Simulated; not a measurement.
# Fe3Mo3C: relaxation and properties, part 3 of 3

The task, for Fe3Mo3C: relax cell and atoms and see whether it has a gap, which orbitals make up the states near it and how charge is shared.

DFT PBE, scalar-relativistic, plane waves, PAW.

## 4. Electronic structure at the relaxed geometry

Input file input.yaml:

```yaml
crystal:
  lattice:
    - [0.0, 5.5171960397, 5.5171960397]
    - [5.5171960397, 0.0, 5.5171960397]
    - [5.5171960397, 5.5171960397, 0.0]
  atoms:
    - { symbol: Fe, position: [0.625, 0.125, 0.125], spin: 1.09 }
    - { symbol: Fe, position: [0.125, 0.625, 0.125], spin: 1.09 }
    - { symbol: Fe, position: [0.125, 0.125, 0.625], spin: 1.09 }
    - { symbol: Fe, position: [0.125, 0.125, 0.125], spin: 1.09 }
    - { symbol: Fe, position: [0.2315030072, 0.9228323309, 0.9228323309], spin: -0.23 }
    - { symbol: Fe, position: [0.9228323309, 0.2315030072, 0.9228323309], spin: -0.23 }
    - { symbol: Fe, position: [0.9228323309, 0.9228323309, 0.2315030072], spin: -0.23 }
    - { symbol: Fe, position: [0.9228323309, 0.9228323309, 0.9228323309], spin: -0.23 }
    - { symbol: Fe, position: [0.0184969928, 0.3271676691, 0.3271676691], spin: -0.23 }
    - { symbol: Fe, position: [0.3271676691, 0.0184969928, 0.3271676691], spin: -0.23 }
    - { symbol: Fe, position: [0.3271676691, 0.3271676691, 0.0184969928], spin: -0.23 }
    - { symbol: Fe, position: [0.3271676691, 0.3271676691, 0.3271676691], spin: -0.23 }
    - { symbol: Mo, position: [0.2981950823, 0.2981950823, 0.7018049177] }
    - { symbol: Mo, position: [0.7018049177, 0.7018049177, 0.2981950823] }
    - { symbol: Mo, position: [0.2981950823, 0.7018049177, 0.2981950823] }
    - { symbol: Mo, position: [0.7018049177, 0.2981950823, 0.7018049177] }
    - { symbol: Mo, position: [0.7018049177, 0.2981950823, 0.2981950823] }
    - { symbol: Mo, position: [0.2981950823, 0.7018049177, 0.7018049177] }
    - { symbol: Mo, position: [0.9518049177, 0.9518049177, 0.5481950823] }
    - { symbol: Mo, position: [0.5481950823, 0.5481950823, 0.9518049177] }
    - { symbol: Mo, position: [0.9518049177, 0.5481950823, 0.9518049177] }
    - { symbol: Mo, position: [0.5481950823, 0.9518049177, 0.5481950823] }
    - { symbol: Mo, position: [0.5481950823, 0.9518049177, 0.9518049177] }
    - { symbol: Mo, position: [0.9518049177, 0.5481950823, 0.5481950823] }
    - { symbol: C, position: [0.125, 0.625, 0.625] }
    - { symbol: C, position: [0.625, 0.125, 0.625] }
    - { symbol: C, position: [0.625, 0.625, 0.125] }
    - { symbol: C, position: [0.625, 0.625, 0.625] }
basis:
  ecutwfc: 420
kpoints:
  mp_grid: { grid: [6, 6, 6] }
  band_path:
    path:
      - [[0.0, 0.0, 0.0], [0.5, 0.0, 0.5], [0.625, 0.25, 0.625]]
      - [[0.375, 0.375, 0.75], [0.0, 0.0, 0.0], [0.5, 0.5, 0.5], [0.5, 0.25, 0.75], [0.5, 0.0, 0.5]]
    npoints: 10
hamiltonian:
  xc: pbe
scf:
  occupations: { method: gaussian, width: 0.1 }
  n_extra_bands: 70
output:
  forces: true
  stress: true
  eigenvalues: true
  populations: true
  dos: { projected: true, de: 0.02, nscf_kmesh: { grid: [9, 9, 9] } }
  bader: false
  write_density: true
  write_potential: true
  elf: true
  volumetric_format: npy
magnetization:
  spin_polarized: true
checkpoint:
  read: start.run
  write: ck
  compress: false
  write_wavefunctions: false
  write_every: 100000
```

On the command line:

```sh
$ dft run input.yaml --threads 4 --pin off --max-ram 10240MiB --backend cpu --events-out ev --progress --plain --runs-dir out
```

Standard output:

```text
Warning: RAYON_NUM_THREADS=4 ignored (pool sized by the plan → 4); use --threads N
scf.n_extra_bands = 70 over 188 filled bands (N_el = 376.0): the run solves 258 bands
Engine: dft, aarch64-unknown-linux-gnu
Pseudopotentials: kind: paw
Pseudopotential: Fe, paw, valence charge 16, recommended cutoff 420 eV (normal), Fe.paw
Pseudopotential: Mo, paw, valence charge 14, recommended cutoff 420 eV (normal), Mo.paw
Pseudopotential: C, paw, valence charge 4, recommended cutoff 420 eV (normal), C.paw
Functional definition: PBE
  parameter kappa = 0.804
  parameter beta = 0.06672455060314922
  exchange = pbe_x(kappa = kappa, mu = beta*pi^2/3)
  correlation = pbe_c(beta = beta)
Crystal: 28 atoms, lattice volume = 335.881 Å³
Basis set: ecut = 420 eV, 6567 PW (Γ), exchange–correlation on 108×108×108 points (8 copies of the dense FFT grid, shifted against one another)
Bands: 258, of which v1, the nominal top of the filled ones, is band 188 counted from 1 (187 counted from 0)
Symmetry: 48 space group operations
Space group: Fd-3m (ITA 227), of the structure as read, at distance tolerance 7.0e-5 Å
Magnetic group: BNS 227.128 (UNI 1630), of the structure as read, at distance tolerance 7.0e-5 Å
k-points: 16 of 216
Non-local potential: Fe, projectors of the file, l = 0: 3, l = 1: 2, l = 2: 3, l = 3: 1
Non-local potential: Mo, projectors of the file, l = 0: 3, l = 1: 2, l = 2: 2, l = 3: 1
Non-local potential: C, projectors of the file, l = 0: 2, l = 1: 2, l = 2: 1
PAW form: soft (Blöchl's): semilocal exchange-correlation on the pseudo side does not see the compensation charge
PAW one-centre angular grid: Fe, 590 points (default); XC on 64 Gauss nodes
PAW one-centre angular grid: Mo, 590 points (default); XC on 64 Gauss nodes
PAW one-centre angular grid: C, 110 points (default); XC on 64 Gauss nodes
Initial density: read from a saved state, or passed on in memory by an earlier SCF of this step, an earlier step, the calling program or the single point that the run made first
Stability of the state it starts from, as read at its close in the collinear treatment: not read negative (Ritz values of 1 − χ₀K, real part plus size of imaginary part, from 0.84 to 0.91, by its mixing steps under the symmetry group of the SCF that read it); its run was given moments
Starting moments: Σ|m| = 6.2 μB on 12 of 28 sites; this step starts from the density that it was given
Initial wavefunctions: pseudopotential atomic-orbital guess
Functional: x = pbe(κ = 0.804, μ = 0.2195149727645171), c = pbe(β = 0.06672455060314922)
iter 1 solved again at ethr=2.07e-7 eV; its pass at ethr=3.10e-3 eV (dr2=7.77e-4 eV) is discarded
SCF iter   1: F=—  HF=-114243.530935 eV  |F-HF|=—  |Δ(HF+E_count)|=         —  Δρ=1.83e-6 (↑1.73e-6 ↓1.83e-6)  dr2=5.35e-8  dr2_m=4.74e-11  M=2.148 μB ∫|m|=6.690 μB  β_m=0.30  ethr=2.07e-7  ⟨swp⟩=3.6  Hψ=47071  notcnv=0
eigensolver tolerance schedule: the retry pair's looser diagonalisation over-reported the residual by 14522.14 of it (diagonalisation noise at 30.50 of the residual, at the tolerance the schedule requests for it); recorded, not acted on — ethr = c·dr2/N_el stays at c = 1.0e-1
preconditioner: auto → Kerker (q_TF=auto, 2.780 Å⁻¹)  [metal: Δε(μ)=0.003 eV  Ē_g=6.644 eV  σ=0.100 eV  W_gap=0.02  n_scr=112 (ndim 8)  ℏωp=27.5 eV  f_vac=0.000  D(μ)=23.16/eV (n_scr^D=258)]
spin=Collinear: Kerker preconditioning applied to the charge; magnetization (m = ρ↑ − ρ↓) channel mixes plain (no charge-response kernel on spin).
SCF iter   2: F=—  HF=-114243.530576 eV  |F-HF|=—  |Δ(HF+E_count)|=   3.60e-4  Δρ=2.57e-6 (↑2.57e-6 ↓2.51e-6)  dr2=1.15e-7  dr2_m=3.31e-11  M=2.148 μB ∫|m|=6.690 μB  β_m=0.30  ethr=1.42e-11  ⟨swp⟩=12.0  Hψ=58101  notcnv=0
SCF iter   3: F=-114243.530576 eV  HF=-114243.530576 eV  |F-HF|=5.68e-9  |Δ(HF+E_count)|=   5.38e-9  Δρ=6.47e-7 (↑6.33e-7 ↓6.47e-7)  dr2=6.15e-9  dr2_m=2.66e-12  M=2.148 μB ∫|m|=6.690 μB  ethr=1.42e-11  ⟨swp⟩=5.0  Hψ=37379  notcnv=0
SCF 1 converged in 3 iterations: F = -114243.530576 eV  dr2 = 6.15e-9
NSCF: frozen V_eff on 62 k-points
NSCF: frozen V_eff on 35 k-points
SCF converged after 3 iterations
Magnetization: 2.1481 μB (189.0740 up, 186.9260 down)
Absolute magnetization: 6.7710 μB (∫|ρ↑−ρ↓|, with the PAW one-centre terms)
Spin contamination: 1.3361 ħ² per cell (⟨S²⟩ above its minimum at these occupations)
Per-site moments (μB) at R_I (Å): [(0.994443229310164, 0.9703490511232629), (0.9944432293101644, 0.9703490511232629), (0.9944432293101638, 0.9703490511232631), (0.9944432293101649, 0.9703490511232631), (-0.21323014367178128, 0.9703490511232631), (-0.21323014367178159, 0.9703490511232631), (-0.21323014367178159, 0.9703490511232631), (-0.21323014367178172, 0.9703490511232629), (-0.21323014367178184, 0.9703490511232631), (-0.2132301436717818, 0.9703490511232631), (-0.21323014367178186, 0.9703490511232631), (-0.21323014367178184, 0.9703490511232632), (-0.0011682262769458621, 0.8772954989590436), (-0.0011682262769456924, 0.8772954989590436), (-0.0011682262769453753, 0.8772954989590436), (-0.0011682262769460616, 0.8772954989590436), (-0.0011682262769456653, 0.8772954989590436), (-0.001168226276945759, 0.8772954989590436), (-0.0011682262769456262, 0.8772954989590436), (-0.0011682262769455343, 0.8772954989590436), (-0.001168226276945605, 0.8772954989590436), (-0.0011682262769453881, 0.8772954989590436), (-0.0011682262769457748, 0.8772954989590436), (-0.0011682262769454755, 0.8772954989590436), (-0.0031766829188658785, 0.8772954989590436), (-0.003176682918865993, 0.8772954989590436), (-0.0031766829188659366, 0.8772954989590436), (-0.003176682918866129, 0.8772954989590436)]
Free energy (F): -114243.530576 eV
Harris-Foulkes:  -114243.530576 eV  (|F-HF|=5.68e-9)
Internal energy: -114243.414791 eV  (E = F + TS)
E sigma→0 (E₀):  -114243.472683 eV
Entropy (-TS):   -0.115785 eV (-4.135 meV/atom)
Fermi energy:    20.324599 eV
--- Per-component energies (eV) ---
  E_band       = -2887.223311
  E_kinetic    = 9903.233328
  E_local      = -40928.733330  (includes V_loc(G=0)·N_el)
  E_nonlocal   = 4367.857326
  E_hartree    = 16946.151107
  E_xc         = -3831.907596
  E_vxc        = -4839.717388  (∫ρ·V_xc dr)
  E_paw        = -55167.567560  (= ΣΔE_a)
  E_vpaw       = -5282.190015  (= ΣTr[D̂ρ^β])
  E_aug_tail   = 0.010900  (compensation charges beyond the density's cutoff)
  E_ewald      = -45532.458966
  E_smearing   = -0.115785  (= −TS)
  E_closure    = 0.000000  (closes the sum)
  Σ components = -114243.530576   (vs F -114243.530576, Δ=0.00e0)
--- Forces (eV/Å), atoms counted from 1 ---
  atom   1  Fe     0.00000000    -0.00000000     0.00000000
  atom   2  Fe     0.00000000    -0.00000000    -0.00000000
  atom   3  Fe     0.00000000    -0.00000000     0.00000000
  atom   4  Fe     0.00000000     0.00000000     0.00000000
  atom   5  Fe     0.00039455    -0.00039455    -0.00039455
  atom   6  Fe    -0.00039455     0.00039455    -0.00039455
  atom   7  Fe    -0.00039455    -0.00039455     0.00039455
  atom   8  Fe     0.00039455     0.00039455     0.00039455
  atom   9  Fe    -0.00039455     0.00039455     0.00039455
  atom  10  Fe     0.00039455    -0.00039455     0.00039455
  atom  11  Fe     0.00039455     0.00039455    -0.00039455
  atom  12  Fe    -0.00039455    -0.00039455    -0.00039455
  atom  13  Mo    -0.00000000     0.00000000     0.00104129
  atom  14  Mo     0.00000000    -0.00000000    -0.00104129
  atom  15  Mo    -0.00000000     0.00104129    -0.00000000
  atom  16  Mo    -0.00000000    -0.00104129    -0.00000000
  atom  17  Mo     0.00104129     0.00000000    -0.00000000
  atom  18  Mo    -0.00104129    -0.00000000     0.00000000
  atom  19  Mo    -0.00000000     0.00000000    -0.00104129
  atom  20  Mo     0.00000000    -0.00000000     0.00104129
  atom  21  Mo     0.00000000    -0.00104129     0.00000000
  atom  22  Mo    -0.00000000     0.00104129     0.00000000
  atom  23  Mo    -0.00104129    -0.00000000     0.00000000
  atom  24  Mo     0.00104129     0.00000000    -0.00000000
  atom  25  C      0.00000000     0.00000000     0.00000000
  atom  26  C      0.00000000     0.00000000     0.00000000
  atom  27  C      0.00000000    -0.00000000    -0.00000000
  atom  28  C      0.00000000     0.00000000    -0.00000000
  max |Σ_I F_I| component: 2.21e-17 eV/Å
--- Stress (GPa, compression-positive) ---
       -0.007674      -0.000000       0.000000
        0.000000      -0.007674      -0.000000
        0.000000      -0.000000      -0.007674
  P = ⅓ Tr σ = -0.0077 GPa (-0.077 kbar)
--- Band table (eV; the first three rows and the last of 32) ---
[... 4 lines left out ...]
--- Löwdin populations: 28 sites ---
  site symbol       q [e]    m [muB]
     0     Fe     15.6962     1.0189
     1     Fe     15.6962     1.0189
     2     Fe     15.6962     1.0189
     3     Fe     15.6962     1.0189
     4     Fe     15.7451    -0.2178
     5     Fe     15.7451    -0.2178
     6     Fe     15.7451    -0.2178
     7     Fe     15.7451    -0.2178
     8     Fe     15.7451    -0.2178
     9     Fe     15.7451    -0.2178
    10     Fe     15.7451    -0.2178
    11     Fe     15.7451    -0.2178
    12     Mo     13.7999    -0.0070
    13     Mo     13.7999    -0.0070
    14     Mo     13.7999    -0.0070
    15     Mo     13.7999    -0.0070
    16     Mo     13.7999    -0.0070
    17     Mo     13.7999    -0.0070
    18     Mo     13.7999    -0.0070
    19     Mo     13.7999    -0.0070
    20     Mo     13.7999    -0.0070
    21     Mo     13.7999    -0.0070
    22     Mo     13.7999    -0.0070
    23     Mo     13.7999    -0.0070
    24      C      4.6367    -0.0104
    25      C      4.6367    -0.0104
    26      C      4.6367    -0.0104
    27      C      4.6367    -0.0104
  spilling = 0.008270 (of n_electrons = 376.000000)
```

It took 7.5 min on 4 threads of Arm Neoverse V1, shared host; peak memory 5.3 GiB.

start.run is the saved state of the run that this one goes on from.

By site:

```tsv
atom	moment in the atom's sphere (μB)	Löwdin electrons
Fe1	0.99	15.70
Fe2	0.99	15.70
Fe3	0.99	15.70
Fe4	0.99	15.70
Fe5	-0.21	15.75
Fe6	-0.21	15.75
Fe7	-0.21	15.75
Fe8	-0.21	15.75
Fe9	-0.21	15.75
Fe10	-0.21	15.75
Fe11	-0.21	15.75
Fe12	-0.21	15.75
Mo13	0.00	13.80
Mo14	0.00	13.80
Mo15	0.00	13.80
Mo16	0.00	13.80
Mo17	0.00	13.80
Mo18	0.00	13.80
Mo19	0.00	13.80
Mo20	0.00	13.80
Mo21	0.00	13.80
Mo22	0.00	13.80
Mo23	0.00	13.80
Mo24	0.00	13.80
C25	0.00	4.64
C26	0.00	4.64
C27	0.00	4.64
C28	0.00	4.64
```

The Löwdin counts miss 3.11 of the 376 electrons, which the atomic orbitals do not span, so they are no charges.

From bands.tsv, the levels nearest the Fermi level at the path's corners, in eV from the Fermi level:

```tsv
point	band 187 up	band 185 dn	band 188 up	band 186 dn	band 189 up	band 187 dn	band 190 up	band 188 dn
Γ	-0.31	-0.49	0.16	0.14	0.16	0.14	0.16	0.15
X	-0.10	-0.02	-0.10	-0.02	-0.03	0.10	-0.03	0.10
U	-0.25	-0.14	-0.23	-0.11	-0.06	-0.03	0.03	0.09
K	-0.25	-0.14	-0.23	-0.11	-0.06	-0.03	0.03	0.09
Γ	-0.31	-0.49	0.16	0.14	0.16	0.14	0.16	0.15
L	-0.20	-0.37	-0.20	-0.20	0.06	0.00	0.06	0.14
W	-0.25	-0.15	-0.25	-0.15	0.13	0.01	0.13	0.01
X	-0.10	-0.02	-0.10	-0.02	-0.03	0.10	-0.03	0.10
```

States per cell in windows of 1 eV, from dos.tsv and pdos.tsv (zero at the Fermi level):

```
from  to  total  Fe 4s  Fe 3d  Mo 4d  C 2p
  -7  -6   7.11   1.53   0.26   2.28  1.83
  -6  -5  16.67   1.78   1.49   6.67  4.78
  -5  -4  19.51   2.04   6.74   7.07  2.48
  -4  -3  33.40   0.67  18.50  11.15  1.53
  -3  -2  37.33   0.87  20.39  12.77  0.82
  -2  -1  29.32   0.83  15.64  10.14  0.74
  -1   0  31.53   0.52  20.12   9.47  0.49
   0   1  36.10   0.43  21.35  12.75  0.70
   1   2  29.06   0.41   9.92  17.20  0.47
   2   3  15.34   0.67   2.64  10.00  0.66
   3   4   8.15   0.98   0.61   4.09  0.91
   4   5   9.17   0.55   0.26   4.45  1.51
   5   6  10.19   1.44   0.29   3.59  2.14
```

Below -7 eV lie 201 or so more states.

Density in a lattice plane of the grid's cell (edges 7.80 and 7.80 Å, at 0.125 of the third edge), which holds Fe and C.

Ten even steps from ' ' (0.28 e/Å³) to '@' (27.42 e/Å³):
```
                                                
                                                
                                                
                                                
                                                
  ..::..                                        
  ..##@@--                                      
    --@@##..                                    
      ..::..                                    
                                                
                                                
                                                
                                                
                                                
                                                
  ..::..                  ..::..                
  ..##@@--                ..##@@--              
    --@@##..                --@@##..            
      ..::..                  ..::..            
                                                
```
Columns run along the first of these edges and rows up along the second, over one cell in 24 and 20 even steps from the bottom left corner. Atoms in the plane (fractional): Fe at (0.62, 0.12), Fe at (0.12, 0.62), Fe at (0.12, 0.12), C at (0.62, 0.62).

ELF in the same plane.

Ten even steps from ' ' (0.11) to '@' (0.84):
```
::..::--::::::----::......::----::::::--::  ..::
......--------------..    ..::------------::....
....::------::::..::::..    ..::::..::::------..
::::::------::....  ..::::::::::..  ....::------
  ....  ::----....    --**####**--    ....----::
..--++==....--::..    --##%%##%%%%==    ..::--..
  ==@@@@**::..----::..--##%%::  **%%==::::----::
..::**@@@@==  ::----::::==%%**  ::%%##--..::----
--....==++--....--::..    ==%%%%##%%##--    ..::
----::  ....  ::----....    --**####**--    ....
::------::::::------::....  ..::::::::::..  ....
::------::......------::::..::::..    ..::::..::
--------..........::------------::..    ..------
::::::--::..::::..  ::--::::::----::......::----
  ....  ::............::  ....  ::----::::----::
..--++==....::......::::..--++==....----------..
  ==@@@@**::..--::::--::  ==%%@@**::..--------::
..::**@@@@==  ::--------..::**@@%%==  ::--::::--
::....==++--....----------....==++--..::::......
....::  ....  ::----::::----::  ....  ::........
```
Columns run along the first of these edges and rows up along the second, over one cell in 24 and 20 even steps from the bottom left corner. Atoms in the plane (fractional): Fe at (0.62, 0.12), Fe at (0.12, 0.62), Fe at (0.12, 0.12), C at (0.62, 0.62).

Both are smooth fields of the valence electrons: close to the nuclei they are not physical.

Spin density (up less down) in a lattice plane of the grid's cell (edges 7.80 and 7.80 Å, at 0.125 of the third edge), which holds Fe and C.

Ten even steps from ' ' (-0.09 e/Å³) to '@' (2.05 e/Å³):
```
                                                
                                                
                                                
                                                
                                                
  ..::..                                        
  ::##@@--..                                    
  ..--@@##::                                    
      ..::..                                    
                                                
                                                
                                                
                                                
                                                
                                                
  ..::..                  ..::::                
  ::##@@--                ..**@@--              
    --@@##::                --@@**..            
      ..::..                  ::::..            
                                                
```
Columns run along the first of these edges and rows up along the second, over one cell in 24 and 20 even steps from the bottom left corner. Atoms in the plane (fractional): Fe at (0.62, 0.12), Fe at (0.12, 0.62), Fe at (0.12, 0.12), C at (0.62, 0.62).

Maxima of ELF outside the ion cores: 0.76 in the shell around C, 0.6 Å from C; 0.76 beside C, off the lines to its neighbours, 0.7 Å from C; 0.50 between the atoms, 1.7 Å from Fe.

## 5. What came out

What follows sums up all 3 parts. Changes of volume or cell count from the first structure of part 1.

```
                                                               quantity                                                                         value
                                            relaxed cell (conventional)  a = 11.034 Å, b = 11.034 Å, c = 11.034 Å, α = 90.00°, β = 90.00°, γ = 90.00°
                                                   space group (0.01 Å)                                                               Fd-3m (No. 227)
                                                                 volume                                                                 12.00 Å³/atom
formation energy (elements from runs with the same settings, not shown)                                                                 -0.06 eV/atom
                                                           total moment                                                                  2.15 μB/cell
                                                                    gap                                                                  none (metal)
                                              states at the Fermi level                                                         22.25 per eV per cell
```

In words: The cell shrank by 0.8 % in volume on relaxing. There is no gap at this level. Of the projected weight within 0.25 eV of the Fermi level, the largest part is Fe 3d (57 %) and Mo 4d (38 %).
